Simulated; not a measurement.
# Ionising neptunium step by step, Np⁷²⁺ to Np⁹²⁺

Wanted: the ionisation ladder of neptunium and its errors against NIST. Each value is a difference of total energies (Δ-SCF).

Method: scalar-relativistic Kohn-Sham, exchange-only LDA, spin-polarised, spherical densities, point nucleus; open shells are filled with parallel spins first. Code: a radial shooting solver on a logarithmic mesh, Libxc functionals.

**1. The atom as given**

```
element             : neptunium (Z = 93)
charges             : 72 to 92
first configuration : [Ar] 3d3
last configuration  : 1s1
```

Outer shells as boxes (Hund's rule):

Np⁷²⁺
```
[Ar] core
3d [↑ ][↑ ][↑ ][  ][  ]
```

Np⁹²⁺
```
1s [↑ ]
```

**2. Np⁷²⁺, [Ar] 3d3**

Settings of this run:

```text
Z 93
configuration [Ar] 3d3
relativity scalar-relativistic
functional lda,
spin polarised
nucleus point
c 137.035999084
```

**3. Np⁷³⁺, [Ar] 3d2**

Settings of this run:

```text
Z 93
configuration [Ar] 3d2
relativity scalar-relativistic
functional lda,
spin polarised
nucleus point
c 137.035999084
```

**4. Np⁷⁴⁺, [Ar] 3d1**

Settings of this run:

```text
Z 93
configuration [Ar] 3d1
relativity scalar-relativistic
functional lda,
spin polarised
nucleus point
c 137.035999084
```

**5. Np⁷⁵⁺, [Ar]**

Settings of this run:

```text
Z 93
configuration [Ar] 4s0 3d0
relativity scalar-relativistic
functional lda,
spin polarised
nucleus point
c 137.035999084
```

**6. Np⁷⁶⁺, [Ne] 3s2 3p5**

Settings of this run:

```text
Z 93
configuration [Ne] 3s2 3p5 4s0 3d0
relativity scalar-relativistic
functional lda,
spin polarised
nucleus point
c 137.035999084
```

**7. Np⁷⁷⁺, [Ne] 3s2 3p4**

Settings of this run:

```text
Z 93
configuration [Ne] 3s2 3p4 4s0 3d0
relativity scalar-relativistic
functional lda,
spin polarised
nucleus point
c 137.035999084
```

**8. Np⁷⁸⁺, [Ne] 3s2 3p3**

Settings of this run:

```text
Z 93
configuration [Ne] 3s2 3p3 4s0 3d0
relativity scalar-relativistic
functional lda,
spin polarised
nucleus point
c 137.035999084
```

**9. Np⁷⁹⁺, [Ne] 3s2 3p2**

Settings of this run:

```text
Z 93
configuration [Ne] 3s2 3p2
relativity scalar-relativistic
functional lda,
spin polarised
nucleus point
c 137.035999084
```

**10. Np⁸⁰⁺, [Ne] 3s2 3p1**

Settings of this run:

```text
Z 93
configuration [Ne] 3s2 3p1 4s0 3d0
relativity scalar-relativistic
functional lda,
spin polarised
nucleus point
c 137.035999084
```

**11. Np⁸¹⁺, [Ne] 3s2**

Settings of this run:

```text
Z 93
configuration [Ne] 3s2
relativity scalar-relativistic
functional lda,
spin polarised
nucleus point
c 137.035999084
```

**12. Np⁸²⁺, [Ne] 3s1**

Settings of this run:

```text
Z 93
configuration [Ne] 3s1
relativity scalar-relativistic
functional lda,
spin polarised
nucleus point
c 137.035999084
```

**13. Np⁸³⁺, [Ne]**

Settings of this run:

```text
Z 93
configuration [Ne] 3s0 3p0
relativity scalar-relativistic
functional lda,
spin polarised
nucleus point
c 137.035999084
```

**14. Np⁸⁴⁺, [He] 2s2 2p5**

Settings of this run:

```text
Z 93
configuration [He] 2s2 2p5 3s0 3p0
relativity scalar-relativistic
functional lda,
spin polarised
nucleus point
c 137.035999084
```

**15. Np⁸⁵⁺, [He] 2s2 2p4**

Settings of this run:

```text
Z 93
configuration [He] 2s2 2p4
relativity scalar-relativistic
functional lda,
spin polarised
nucleus point
c 137.035999084
```

**16. Np⁸⁶⁺, [He] 2s2 2p3**

Settings of this run:

```text
Z 93
configuration [He] 2s2 2p3
relativity scalar-relativistic
functional lda,
spin polarised
nucleus point
c 137.035999084
```

**17. Np⁸⁷⁺, [He] 2s2 2p2**

Settings of this run:

```text
Z 93
configuration [He] 2s2 2p2
relativity scalar-relativistic
functional lda,
spin polarised
nucleus point
c 137.035999084
```

**18. Np⁸⁸⁺, [He] 2s2 2p1**

Settings of this run:

```text
Z 93
configuration [He] 2s2 2p1 3s0 3p0
relativity scalar-relativistic
functional lda,
spin polarised
nucleus point
c 137.035999084
```

**19. Np⁸⁹⁺, [He] 2s2**

Settings of this run:

```text
Z 93
configuration [He] 2s2
relativity scalar-relativistic
functional lda,
spin polarised
nucleus point
c 137.035999084
```

**20. Np⁹⁰⁺, [He] 2s1**

Settings of this run:

```text
Z 93
configuration [He] 2s1
relativity scalar-relativistic
functional lda,
spin polarised
nucleus point
c 137.035999084
```

**21. Np⁹¹⁺, [He]**

Settings of this run:

```text
Z 93
configuration [He]
relativity scalar-relativistic
functional lda,
spin polarised
nucleus point
c 137.035999084
```

**22. Np⁹²⁺, 1s1**

Settings of this run:

```text
Z 93
configuration 1s1
relativity scalar-relativistic
functional lda,
spin polarised
nucleus point
c 137.035999084
```

Before running it: what results should come out? Wanted: for each run, species; configuration; Δ-SCF; −ε(HOMO); NIST; error.

The runs gave:

```csv
species,configuration,Δ-SCF (eV),−ε(HOMO) (eV),NIST (eV),error (%)
Np⁷²⁺,[Ar] 3d3,8963.4,8877.9,9070 (theory),-1.2
Np⁷³⁺,[Ar] 3d2,9144.8,9059.0,9270 (theory),-1.4
Np⁷⁴⁺,[Ar] 3d1,9326.6,9240.7,9450 (theory),-1.3
Np⁷⁵⁺,[Ar],10254.9,10181.5,9970 (theory),+2.9
Np⁷⁶⁺,[Ne] 3s2 3p5,10416.1,10343.0,10130 (theory),+2.8
Np⁷⁷⁺,[Ne] 3s2 3p4,10574.6,10502.9,10300 (theory),+2.7
Np⁷⁸⁺,[Ne] 3s2 3p3,10781.7,10705.7,10470 (theory),+3.0
Np⁷⁹⁺,[Ne] 3s2 3p2,10946.0,10870.3,11730 (theory),-6.7
Np⁸⁰⁺,[Ne] 3s2 3p1,11107.5,11033.1,11930 (theory),-6.9
Np⁸¹⁺,[Ne] 3s2,12365.4,12296.6,12320 (theory),+0.4
Np⁸²⁺,[Ne] 3s1,12547.6,12477.7,12500 (theory),+0.4
Np⁸³⁺,[Ne],26939,26736,25870 (theory),+4.1
Np⁸⁴⁺,[He] 2s2 2p5,27375,27173,26300 (theory),+4.1
Np⁸⁵⁺,[He] 2s2 2p4,27801,27604,26770 (theory),+3.9
Np⁸⁶⁺,[He] 2s2 2p3,28380,28168,27210 (theory),+4.3
Np⁸⁷⁺,[He] 2s2 2p2,28826,28615,31910 (theory),-9.7
Np⁸⁸⁺,[He] 2s2 2p1,29263,29058,32500 (theory),-10.0
Np⁸⁹⁺,[He] 2s2,33369,33201,33300 (theory),+0.2
Np⁹⁰⁺,[He] 2s1,33832,33658,33722 (theory),+0.3
Np⁹¹⁺,[He],133599,132907,132911 (theory),+0.5
Np⁹²⁺,1s1,135563,134864,135202 (theory),+0.3
```

In words: Reference values: NIST Atomic Spectra Database (exp. measured, semi-emp. semi-empirical, theory a theoretical value adopted there). The steepest step, after dividing by the final charge, comes at Np⁹¹⁺ in [He], where the value goes from 33832 to 133599 eV. There the highest level belongs to another shell. Minus the highest eigenvalue gives 99 to 99 % of the Δ-SCF value along the ladder. Open shells are spherical and high-spin; term and fine-structure splittings are not resolved. Spin-orbit splitting is averaged out at the scalar-relativistic level. Nuclear size, the Breit interaction and QED, all absent here, shift the 1s and 2s values of heavy ions.

Run times: 21 timed runs behind this needed 0.02 to 0.14 s of wall time each (median 0.1 s), on one thread (processor not recorded).
